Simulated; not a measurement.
**CH2Cl2OSi: up Jacob's ladder to CCSD(T)**

How much do the methods differ for CH2Cl2OSi? The plan is to run it at one geometry with functionals of several rungs and with coupled cluster, and see how far each lands from CCSD(T) at the basis-set limit for the atomisation energy.

Program: an electronic-structure code, Gaussian basis. Level of theory: functionals in def2-TZVPP, the program's frozen cores in correlated methods. These are calculated values, not measurements.

The runs, in order: LDA (SPW92), PBE-D4, revPBE-D4, BLYP-D4, r2SCAN-D4, B97M-V, PBE0-D4, B3LYP-D4, r2SCANh-D4, r2SCAN0-D4, HSE06-D4, BHLYP-D4, CAM-B3LYP-D4, LC-ωPBE, ωB97X-V, ωB97M-V, B2PLYP, PBE-QIDH; CCSD(T)/def2-SVP; CCSD(T)/def2-TZVPP; MP2/def2-QZVPP; extrapolation to the limit; RPA on PBE.

### 1 Structure used throughout

An earlier PBE0-D4 in a triple-zeta def2 set relaxation fixed the geometry.

7 atoms, charge 0, spin multiplicity 1.

Atoms are counted from 1 here; the program's logs count them from 0.

Bond lengths: Cl1–C2 1.799 Å, C2–O3 1.373 Å, C2–H6 1.089 Å, C2–H7 1.089 Å, O3–Si4 1.660 Å, Si4–Cl5 2.089 Å. Angles: Cl1–C2–O3 113.8°, Cl1–C2–H6 105.9°, Cl1–C2–H7 105.9°, O3–C2–H6 110.1°, O3–C2–H7 110.1°, H6–C2–H7 110.9°, C2–O3–Si4 130.6°, O3–Si4–Cl5 96.6°.

As a file:

```
Cl   -0.3967   -1.9463    0.8217
C     0.6490   -0.5108    0.5349
O     0.0572    0.4627   -0.2305
Si   -1.4497    0.5243   -0.9245
Cl   -1.2319    2.4053   -1.8057
H     0.8911   -0.1162    1.5210
H     1.5422   -0.8869    0.0373
```

### 2 LDA

This LDA is Slater exchange with PW92 correlation.

File in.yaml:

```yaml
crystal:
  periodic: [false, false, false]
  atoms:
    - {symbol: Cl, position_ang: [-0.396667, -1.946301, 0.821731]}
    - {symbol: C, position_ang: [0.649045, -0.510839, 0.534922]}
    - {symbol: O, position_ang: [0.057238, 0.462704, -0.230492]}
    - {symbol: Si, position_ang: [-1.449678, 0.524264, -0.924546]}
    - {symbol: Cl, position_ang: [-1.231925, 2.405270, -1.805664]}
    - {symbol: H, position_ang: [0.891094, -0.116157, 1.521033]}
    - {symbol: H, position_ang: [1.542195, -0.886942, 0.037317]}
basis:
  gaussian: {orbitals: def2-TZVPP}
hamiltonian: {xc: lda}
output: {orbitals: {seedname: orbitals}}
```

On the command line:

```console
$ dft run in.yaml --threads 2 --pin off --events-out ev --progress --plain --max-ram 4352MiB
```

Standard output:

```text
Functional definition: SPW92
  name "SPW92"
  cite "Dirac, Proc. Camb. Phil. Soc. 26, 376 (1930) doi:10.1017/S0305004100016108"
  cite "Slater, Phys. Rev. 81, 385 (1951) doi:10.1103/PhysRev.81.385"
  cite "Perdew & Wang, Phys. Rev. B 45, 13244 (1992) doi:10.1103/PhysRevB.45.13244"
  exchange = slater_x
  correlation = pw_c
1325 factors; their error is unknown
mean field evaluation 1: about -35898.9693 eV, gradient 6.4e1 eV
mean field evaluation 2: about -35823.7117 eV, gradient 1.8e2 eV
mean field evaluation 4: about -35906.3196 eV, gradient 1.8e1 eV
mean field evaluation 8: about -35906.9368 eV, gradient 1.3e-1 eV
mean field evaluation 16: about -35906.8966 eV, gradient 3.4e-4 eV
mean field -35906.89655906 eV, -1319.5541099767 hartree, gradient 7.7e-5 eV, S^2 0.000000; 0 other end points of the search recorded, 0 dependent functions left out
reference -35906.89659463 eV, -1319.5541112839 hartree; 32, 32 occupied and 184, 184 virtual orbitals, 1325 factors
Total energy: -35906.89659463 eV, -1319.5541112839 hartree
```

It took 1.8 s on 2 threads of Arm Neoverse V1, shared host.

With the free atoms at this level, -35876.453 eV in sum, the atomisation energy is 2937.4 kJ/mol. HOMO -6.39 eV, LUMO -3.07 eV.

### 3 PBE-D4 (GGA)

Edit in.yaml of step 2 so:

```diff
@@ -12,3 +12,3 @@
   gaussian: {orbitals: def2-TZVPP}
-hamiltonian: {xc: lda}
-output: {orbitals: {seedname: orbitals}}
+hamiltonian: {xc: pbe, dispersion: d4}
+output: {forces: true, orbitals: {seedname: orbitals}}
```

Launched as before.

Standard output, cut to the lines that bear on the results:

```text
Functional definition: PBE
  name "PBE"
  cite "Perdew, Burke & Ernzerhof, Phys. Rev. Lett. 77, 3865 (1996) doi:10.1103/PhysRevLett.77.3865"
  parent pbe
[...]
1325 factors; their error is unknown
[...]
mean field -36025.64688705 eV, -1323.9181040384 hartree, gradient 5.8e-5 eV, S^2 0.000000; 0 other end points of the search recorded, 0 dependent functions left out
[...]
reference -36025.64692544 eV, -1323.9181054493 hartree; 32, 32 occupied and 184, 184 virtual orbitals, 1325 factors
Total energy: -36025.85378682 eV, -1323.9257074648 hartree
Atom 0 at    -0.396667    -1.946301     0.821731 Å, force    -0.240411    -0.379158     0.091438 eV/Å
Atom 1 at     0.649045    -0.510839     0.534922 Å, force     0.145203    -0.022837     0.075696 eV/Å
Atom 2 at     0.057238     0.462704    -0.230492 Å, force     0.366606     0.340747    -0.016068 eV/Å
Atom 3 at    -1.449678     0.524264    -0.924546 Å, force    -0.576650    -0.234660    -0.131404 eV/Å
Atom 4 at    -1.231925     2.405270    -1.805664 Å, force     0.015284     0.287078    -0.142365 eV/Å
Atom 5 at     0.891094    -0.116157     1.521033 Å, force     0.071690     0.091136     0.228379 eV/Å
Atom 6 at     1.542195    -0.886942     0.037317 Å, force     0.218278    -0.082305    -0.105677 eV/Å
Dipole moment:     0.284841    -0.128677     0.191783 e Å
```

Wall time 3.4 s (2 threads of Arm Neoverse V1, shared host).

With the free atoms at this level, -35999.157 eV in sum, the atomisation energy is 2575.8 kJ/mol. HOMO -6.26 eV, LUMO -2.89 eV.

### 4 revPBE-D4 (GGA)

Edit in.yaml of step 3 so:

```diff
@@ -12,3 +12,3 @@
   gaussian: {orbitals: def2-TZVPP}
-hamiltonian: {xc: pbe, dispersion: d4}
-output: {forces: true, orbitals: {seedname: orbitals}}
+hamiltonian: {xc: {name: revPBE}, dispersion: d4}
+output: {orbitals: {seedname: orbitals}}
```

Same command.

Standard output:

```text
Functional definition: revPBE
  name "revPBE"
  cite "Zhang & Yang, Phys. Rev. Lett. 80, 890 (1998) doi:10.1103/PhysRevLett.80.890"
  cite "Perdew, Burke & Ernzerhof, Phys. Rev. Lett. 77, 3865 (1996) doi:10.1103/PhysRevLett.77.3865"
  parameter kappa = 1.245
  parameter beta = 0.06672455060314922
  exchange = pbe_x(kappa = kappa, mu = beta*pi^2/3)
  correlation = pbe_c(beta = beta)
1325 factors; their error is unknown
mean field evaluation 1: about -36028.7394 eV, gradient 6.2e1 eV
mean field evaluation 2: about -35957.5127 eV, gradient 1.8e2 eV
mean field evaluation 4: about -36035.6060 eV, gradient 1.7e1 eV
mean field evaluation 8: about -36036.1330 eV, gradient 8.3e-2 eV
mean field evaluation 16: about -36036.0929 eV, gradient 1.2e-4 eV
mean field -36036.09293048 eV, -1324.3019890542 hartree, gradient 6.7e-5 eV, S^2 0.000000; 0 other end points of the search recorded, 0 dependent functions left out
reference -36036.09297859 eV, -1324.3019908221 hartree; 32, 32 occupied and 184, 184 virtual orbitals, 1325 factors
Total energy: -36036.69283978 eV, -1324.3240353144 hartree
```

It took 2.8 s on 2 threads of Arm Neoverse V1, shared host.

With the free atoms at this level, -36010.809 eV in sum, the atomisation energy is 2497.4 kJ/mol. HOMO -6.21 eV, LUMO -2.83 eV.

### 5 BLYP-D4 (GGA)

Edit in.yaml of step 4 so:

```diff
@@ -12,3 +12,3 @@
   gaussian: {orbitals: def2-TZVPP}
-hamiltonian: {xc: {name: revPBE}, dispersion: d4}
+hamiltonian: {xc: {name: BLYP}, dispersion: d4}
 output: {orbitals: {seedname: orbitals}}
```

The command is unchanged.

Standard output:

```text
Functional definition: BLYP
  name "BLYP"
  cite "Becke, Phys. Rev. A 38, 3098 (1988) doi:10.1103/PhysRevA.38.3098"
  cite "Lee, Yang & Parr, Phys. Rev. B 37, 785 (1988) doi:10.1103/PhysRevB.37.785"
  parameter beta = 0.0042
  parameter a = 0.04918
  parameter b = 0.132
  parameter c = 0.2533
  parameter d = 0.349
  exchange = b88_x(beta = beta)
  correlation = lyp_c(a = a, b = b, c = c, d = d)
1325 factors; their error is unknown
mean field evaluation 1: about -36033.9630 eV, gradient 6.7e1 eV
mean field evaluation 2: about -35951.0516 eV, gradient 1.9e2 eV
mean field evaluation 4: about -36041.8728 eV, gradient 1.9e1 eV
mean field evaluation 8: about -36042.5648 eV, gradient 8.4e-2 eV
mean field evaluation 16: about -36042.5236 eV, gradient 1.7e-4 eV
mean field -36042.52356832 eV, -1324.5383106359 hartree, gradient 4.1e-5 eV, S^2 0.000000; 0 other end points of the search recorded, 0 dependent functions left out
reference -36042.52392651 eV, -1324.5383237990 hartree; 32, 32 occupied and 184, 184 virtual orbitals, 1325 factors
Total energy: -36042.98018559 eV, -1324.5550910111 hartree
```

Run time: 2.8 s. Hardware: 2 threads of Arm Neoverse V1, shared host.

With the free atoms at this level, -36017.125 eV in sum, the atomisation energy is 2494.7 kJ/mol. HOMO -6.13 eV, LUMO -2.74 eV.

### 6 r2SCAN-D4 (meta-GGA)

Edit in.yaml of step 5 so:

```diff
@@ -12,3 +12,3 @@
   gaussian: {orbitals: def2-TZVPP}
-hamiltonian: {xc: {name: BLYP}, dispersion: d4}
-output: {orbitals: {seedname: orbitals}}
+hamiltonian: {xc: r2scan, dispersion: d4}
+output: {forces: true, orbitals: {seedname: orbitals}}
```

The command is unchanged.

Standard output, cut to the lines that bear on the results:

```text
Functional definition: r2SCAN
  name "r2SCAN"
  cite "Furness, Kaplan, Ning, Perdew & Sun, J. Phys. Chem. Lett. 11, 8208 (2020) doi:10.1021/acs.jpclett.0c02405"
  cite "Furness, Kaplan, Ning, Perdew & Sun, J. Phys. Chem. Lett. 11, 9248 (2020) doi:10.1021/acs.jpclett.0c03077"
  parent r2scan
[...]
1325 factors; their error is unknown
[...]
mean field -36039.27972257 eV, -1324.4191015032 hartree, gradient 5.7e-5 eV, S^2 0.000000; 0 other end points of the search recorded, 0 dependent functions left out
[...]
reference -36039.27973308 eV, -1324.4191018896 hartree; 32, 32 occupied and 184, 184 virtual orbitals, 1325 factors
Total energy: -36039.32804359 eV, -1324.4208772681 hartree
Atom 0 at    -0.396667    -1.946301     0.821731 Å, force    -0.159022    -0.255011     0.062680 eV/Å
Atom 1 at     0.649045    -0.510839     0.534922 Å, force     0.288626     0.031804     0.110246 eV/Å
Atom 2 at     0.057238     0.462704    -0.230492 Å, force     0.016670     0.166287    -0.079219 eV/Å
Atom 3 at    -1.449678     0.524264    -0.924546 Å, force    -0.133603    -0.041647    -0.036994 eV/Å
Atom 4 at    -1.231925     2.405270    -1.805664 Å, force     0.001813     0.081796    -0.041679 eV/Å
Atom 5 at     0.891094    -0.116157     1.521033 Å, force    -0.006331     0.007255    -0.009591 eV/Å
Atom 6 at     1.542195    -0.886942     0.037317 Å, force    -0.008153     0.009515    -0.005443 eV/Å
Dipole moment:     0.301112    -0.118796     0.193793 e Å
```

Run time: 7.5 s. Hardware: 2 threads of Arm Neoverse V1, shared host.

With the free atoms at this level, -36013.359 eV in sum, the atomisation energy is 2505.7 kJ/mol. HOMO -6.49 eV, LUMO -2.84 eV.

### 7 B97M-V (meta-GGA)

Edit in.yaml of step 6 so:

```diff
@@ -12,3 +12,3 @@
   gaussian: {orbitals: def2-TZVPP}
-hamiltonian: {xc: r2scan, dispersion: d4}
-output: {forces: true, orbitals: {seedname: orbitals}}
+hamiltonian: {xc: {name: B97M-V}}
+output: {orbitals: {seedname: orbitals}}
```

Same command.

Standard output, cut to the lines that bear on the results:

```text
Functional definition: B97M-V
  name "B97M-V"
  cite "Mardirossian & Head-Gordon, J. Chem. Phys. 142, 074111 (2015) doi:10.1063/1.4907719"
  cite "Becke, J. Chem. Phys. 107, 8554 (1997) doi:10.1063/1.475007"
  cite "Vydrov & Van Voorhis, J. Chem. Phys. 133, 244103 (2010) doi:10.1063/1.3521275"
  # Of w^i u^j: cxij and so on, Table III.
[...]
  gx(w, u) = cx00 + cx01*u + cx02*u^2 + (cx10 + cx11*u)*w
  gss(w, u) = css00 + css02*u^2 + css10*w + (css32*w^3 + css42*w^4)*u^2
  gos(w, u) = cos00 + cos01*u + cos03*u^3 + cos10*w + cos32*w^3*u^2
[...]
      + integral(e_c_pw_mod_opposite_spin*gos(b97_w_opposite, b97_u_opposite)) + vv10(b, c)
1325 factors; their error is unknown
[...]
mean field -36034.18010979 eV, -1324.2316941903 hartree, gradient 2.4e-5 eV, S^2 0.000000; 0 other end points of the search recorded, 0 dependent functions left out
reference -36034.18016354 eV, -1324.2316961656 hartree; 32, 32 occupied and 184, 184 virtual orbitals, 1325 factors
Total energy: -36034.18016354 eV, -1324.2316961656 hartree
```

Run time: 14 s. Hardware: 2 threads of Arm Neoverse V1, shared host.

Atomisation energy: 2513.1 kJ/mol (free atoms -36008.134 eV, run apart). HOMO -6.57 eV, LUMO -2.78 eV.

### 8 PBE0-D4 (hybrid)

Edit in.yaml of step 7 so:

```diff
@@ -12,3 +12,3 @@
   gaussian: {orbitals: def2-TZVPP}
-hamiltonian: {xc: {name: B97M-V}}
+hamiltonian: {xc: pbe0, dispersion: d4}
 output: {orbitals: {seedname: orbitals}}
```

Its log isn't repeated here (it stands with the study of this molecule's fields); it ends on a total energy of -36028.492757 eV.

With the free atoms at this level, -36002.579 eV in sum, the atomisation energy is 2500.3 kJ/mol. HOMO -7.39 eV, LUMO -2.12 eV.

### 9 B3LYP-D4 (hybrid)

B3LYP here takes the VWN-RPA correlation.

Edit in.yaml of step 8 so:

```diff
@@ -12,3 +12,3 @@
   gaussian: {orbitals: def2-TZVPP}
-hamiltonian: {xc: pbe0, dispersion: d4}
-output: {orbitals: {seedname: orbitals}}
+hamiltonian: {xc: {name: B3LYP}, dispersion: d4}
+output: {forces: true, orbitals: {seedname: orbitals}}
```

Same command.

Standard output, cut to the lines that bear on the results:

```text
Functional definition: B3LYP
  name "B3LYP"
  cite "Stephens, Devlin, Chabalowski & Frisch, J. Phys. Chem. 98, 11623 (1994) doi:10.1021/j100096a001"
  cite "Becke, Phys. Rev. A 38, 3098 (1988) doi:10.1103/PhysRevA.38.3098"
  cite "Lee, Yang & Parr, Phys. Rev. B 37, 785 (1988) doi:10.1103/PhysRevB.37.785"
  cite "Vosko, Wilk & Nusair, Can. J. Phys. 58, 1200 (1980) doi:10.1139/p80-159"
[...]
1366 factors; their error is unknown
[...]
mean field -36044.66723726 eV, -1324.6170890164 hartree, gradient 6.0e-5 eV, S^2 0.000000; 0 other end points of the search recorded, 0 dependent functions left out
[...]
reference -36044.66750178 eV, -1324.6170987372 hartree; 32, 32 occupied and 184, 184 virtual orbitals, 1366 factors
Total energy: -36045.00643483 eV, -1324.6295542972 hartree
Atom 0 at    -0.396667    -1.946301     0.821731 Å, force    -0.215508    -0.373632     0.099530 eV/Å
Atom 1 at     0.649045    -0.510839     0.534922 Å, force     0.454855     0.107802     0.143721 eV/Å
Atom 2 at     0.057238     0.462704    -0.230492 Å, force    -0.004824     0.131116    -0.070373 eV/Å
Atom 3 at    -1.449678     0.524264    -0.924546 Å, force    -0.188640    -0.123044    -0.018925 eV/Å
Atom 4 at    -1.231925     2.405270    -1.805664 Å, force     0.002070     0.246144    -0.126907 eV/Å
Atom 5 at     0.891094    -0.116157     1.521033 Å, force     0.003105    -0.026300    -0.075231 eV/Å
Atom 6 at     1.542195    -0.886942     0.037317 Å, force    -0.051058     0.037913     0.048185 eV/Å
Dipole moment:     0.265394    -0.156219     0.197537 e Å
```

It took 7 s on 2 threads of Arm Neoverse V1, shared host; peak memory 0.6 GiB.

Atomisation energy: 2476.9 kJ/mol (free atoms -36019.335 eV, run apart). HOMO -7.19 eV, LUMO -2.28 eV.

### 10 r2SCANh-D4 (hybrid)

Edit in.yaml of step 9 so:

```diff
@@ -12,3 +12,3 @@
   gaussian: {orbitals: def2-TZVPP}
-hamiltonian: {xc: {name: B3LYP}, dispersion: d4}
-output: {forces: true, orbitals: {seedname: orbitals}}
+hamiltonian: {xc: {name: r2SCANh}, dispersion: d4}
+output: {orbitals: {seedname: orbitals}}
```

Launched as before.

Standard output, cut to the lines that bear on the results:

```text
Functional definition: r2SCANh
  name "r2SCANh"
  cite "Bursch, Neugebauer, Ehlert & Grimme, J. Chem. Phys. 156, 134105 (2022) doi:10.1063/5.0086040"
  cite "Furness, Kaplan, Ning, Perdew & Sun, J. Phys. Chem. Lett. 11, 8208 (2020) doi:10.1021/acs.jpclett.0c02405"
  cite "Furness, Kaplan, Ning, Perdew & Sun, J. Phys. Chem. Lett. 11, 9248 (2020) doi:10.1021/acs.jpclett.0c03077"
  parent r2scan
[...]
1325 factors; their error is unknown
[...]
mean field -36038.95459616 eV, -1324.4071533281 hartree, gradient 3.2e-5 eV, S^2 0.000000; 0 other end points of the search recorded, 0 dependent functions left out
reference -36038.95460581 eV, -1324.4071536829 hartree; 32, 32 occupied and 184, 184 virtual orbitals, 1325 factors
Total energy: -36039.00696258 eV, -1324.4090777586 hartree
```

Wall time 8 s (2 threads of Arm Neoverse V1, shared host); peak memory 0.56 GiB.

Atomisation energy: 2479.3 kJ/mol (free atoms -36013.310 eV, run apart). HOMO -6.91 eV, LUMO -2.54 eV.

### 11 r2SCAN0-D4 (hybrid)

Edit in.yaml of step 10 so:

```diff
@@ -12,3 +12,3 @@
   gaussian: {orbitals: def2-TZVPP}
-hamiltonian: {xc: {name: r2SCANh}, dispersion: d4}
+hamiltonian: {xc: {name: r2SCAN0}, dispersion: d4}
 output: {orbitals: {seedname: orbitals}}
```

Launched as before.

Standard output, cut to the lines that bear on the results:

```text
Functional definition: r2SCAN0
  name "r2SCAN0"
  cite "Bursch, Neugebauer, Ehlert & Grimme, J. Chem. Phys. 156, 134105 (2022) doi:10.1063/5.0086040"
  cite "Furness, Kaplan, Ning, Perdew & Sun, J. Phys. Chem. Lett. 11, 8208 (2020) doi:10.1021/acs.jpclett.0c02405"
  cite "Furness, Kaplan, Ning, Perdew & Sun, J. Phys. Chem. Lett. 11, 9248 (2020) doi:10.1021/acs.jpclett.0c03077"
  parent r2scan
[...]
1390 factors; their error is unknown
[...]
mean field -36038.50380158 eV, -1324.3905869330 hartree, gradient 6.6e-5 eV, S^2 0.000000; 0 other end points of the search recorded, 0 dependent functions left out
reference -36038.50380995 eV, -1324.3905872404 hartree; 32, 32 occupied and 184, 184 virtual orbitals, 1390 factors
Total energy: -36038.56211426 eV, -1324.3927298844 hartree
```

Wall time 8.5 s (2 threads of Arm Neoverse V1, shared host); peak memory 0.58 GiB.

With the free atoms at this level, -36013.253 eV in sum, the atomisation energy is 2441.9 kJ/mol. HOMO -7.53 eV, LUMO -2.08 eV.

### 12 HSE06-D4 (hybrid)

HSE06 is the plane-wave form, built on full-range PBE exchange.

Edit in.yaml of step 11 so:

```diff
@@ -12,3 +12,3 @@
   gaussian: {orbitals: def2-TZVPP}
-hamiltonian: {xc: {name: r2SCAN0}, dispersion: d4}
+hamiltonian: {xc: hse06, dispersion: d4}
 output: {orbitals: {seedname: orbitals}}
```

Same command.

Standard output, cut to the lines that bear on the results:

```text
Functional definition: HSE06
  name "HSE06"
  cite "Heyd, Scuseria & Ernzerhof, J. Chem. Phys. 118, 8207 (2003) doi:10.1063/1.1564060"
  cite "Krukau, Vydrov, Izmaylov & Scuseria, J. Chem. Phys. 125, 224106 (2006) doi:10.1063/1.2404663"
  cite "Heyd & Scuseria, J. Chem. Phys. 120, 7274 (2004) doi:10.1063/1.1668634"
  cite "Ernzerhof & Perdew, J. Chem. Phys. 109, 3313 (1998) doi:10.1063/1.476928"
  cite "Perdew, Burke & Ernzerhof, Phys. Rev. Lett. 77, 3865 (1996) doi:10.1103/PhysRevLett.77.3865"
  parent pbe
[...]
  # The whole range is PBE's own exchange, as in plane waves. The composition of these papers is wPBEh.
[...]
1390 factors; their error is unknown
84 factors; integrals over basis functions are off by at most 4.0e-7 eV
[...]
mean field -36027.58263836 eV, -1323.9892415870 hartree, gradient 6.4e-5 eV, S^2 0.000000; 0 other end points of the search recorded, 0 dependent functions left out
reference -36027.58267627 eV, -1323.9892429804 hartree; 32, 32 occupied and 184, 184 virtual orbitals, 1390 factors
Total energy: -36027.74709792 eV, -1323.9952853646 hartree
```

Run time: 4.9 s. Hardware: 2 threads of Arm Neoverse V1, shared host; peak memory 0.58 GiB.

Atomisation energy: 2503.0 kJ/mol (free atoms -36001.805 eV, run apart). HOMO -6.99 eV, LUMO -2.49 eV.

### 13 BHLYP-D4 (hybrid)

Edit in.yaml of step 12 so:

```diff
@@ -12,3 +12,3 @@
   gaussian: {orbitals: def2-TZVPP}
-hamiltonian: {xc: hse06, dispersion: d4}
+hamiltonian: {xc: {name: BHLYP}, dispersion: d4}
 output: {orbitals: {seedname: orbitals}}
```

The command is unchanged.

Standard output:

```text
Functional definition: BHLYP
  name "BHLYP"
  cite "Becke, J. Chem. Phys. 98, 1372 (1993) doi:10.1063/1.464304"
  cite "Becke, Phys. Rev. A 38, 3098 (1988) doi:10.1103/PhysRevA.38.3098"
  cite "Lee, Yang & Parr, Phys. Rev. B 37, 785 (1988) doi:10.1103/PhysRevB.37.785"
  parameter a = 0.5
  exchange = (1 - a)*b88_x + a*exact_x
  correlation = lyp_c
1514 factors; their error is unknown
mean field evaluation 1: about -36038.0943 eV, gradient 4.3e1 eV
mean field evaluation 2: about -36035.0920 eV, gradient 6.0e1 eV
mean field evaluation 4: about -36041.4195 eV, gradient 2.0e0 eV
mean field evaluation 8: about -36041.4286 eV, gradient 2.5e-2 eV
mean field evaluation 16: about -36041.6314 eV, gradient 7.6e-5 eV
mean field -36041.63143219 eV, -1324.5055252379 hartree, gradient 7.6e-5 eV, S^2 0.000000; 0 other end points of the search recorded, 0 dependent functions left out
reference -36041.63161080 eV, -1324.5055318017 hartree; 32, 32 occupied and 184, 184 virtual orbitals, 1514 factors
Total energy: -36041.90604810 eV, -1324.5156171865 hartree
```

It took 4.6 s on 2 threads of Arm Neoverse V1, shared host; peak memory 0.57 GiB.

Atomisation energy: 2374.6 kJ/mol (free atoms -36017.295 eV, run apart). HOMO -8.40 eV, LUMO -1.20 eV.

### 14 CAM-B3LYP-D4 (range-separated)

Edit in.yaml of step 13 so:

```diff
@@ -12,3 +12,3 @@
   gaussian: {orbitals: def2-TZVPP}
-hamiltonian: {xc: {name: BHLYP}, dispersion: d4}
+hamiltonian: {xc: {name: CAM-B3LYP}, dispersion: d4}
 output: {orbitals: {seedname: orbitals}}
```

The command is unchanged.

Standard output, cut to the lines that bear on the results:

```text
Functional definition: CAM-B3LYP
  name "CAM-B3LYP"
  cite "Yanai, Tew & Handy, Chem. Phys. Lett. 393, 51 (2004) doi:10.1016/j.cplett.2004.06.011"
  cite "Iikura, Tsuneda, Yanai & Hirao, J. Chem. Phys. 115, 3540 (2001) doi:10.1063/1.1383587"
  cite "Becke, Phys. Rev. A 38, 3098 (1988) doi:10.1103/PhysRevA.38.3098"
  cite "Lee, Yang & Parr, Phys. Rev. B 37, 785 (1988) doi:10.1103/PhysRevB.37.785"
  cite "Vosko, Wilk & Nusair, Can. J. Phys. 58, 1200 (1980) doi:10.1139/p80-159"
[...]
  # Exact exchange under (alpha + beta erf(omega r))/r, Becke's under what is left of 1/r.
[...]
1366 factors; their error is unknown
262 factors; integrals over basis functions are off by at most 1.6e-5 eV
[...]
mean field -36043.03021450 eV, -1324.5569295395 hartree, gradient 4.8e-5 eV, S^2 0.000000; 0 other end points of the search recorded, 0 dependent functions left out
reference -36043.03034353 eV, -1324.5569342811 hartree; 32, 32 occupied and 184, 184 virtual orbitals, 1366 factors
Total energy: -36043.21027890 eV, -1324.5635467843 hartree
```

Wall time 5.5 s (2 threads of Arm Neoverse V1, shared host); peak memory 0.61 GiB.

With the free atoms at this level, -36017.457 eV in sum, the atomisation energy is 2484.9 kJ/mol. HOMO -8.67 eV, LUMO -1.01 eV.

(Part 1 of 2 ends here.)
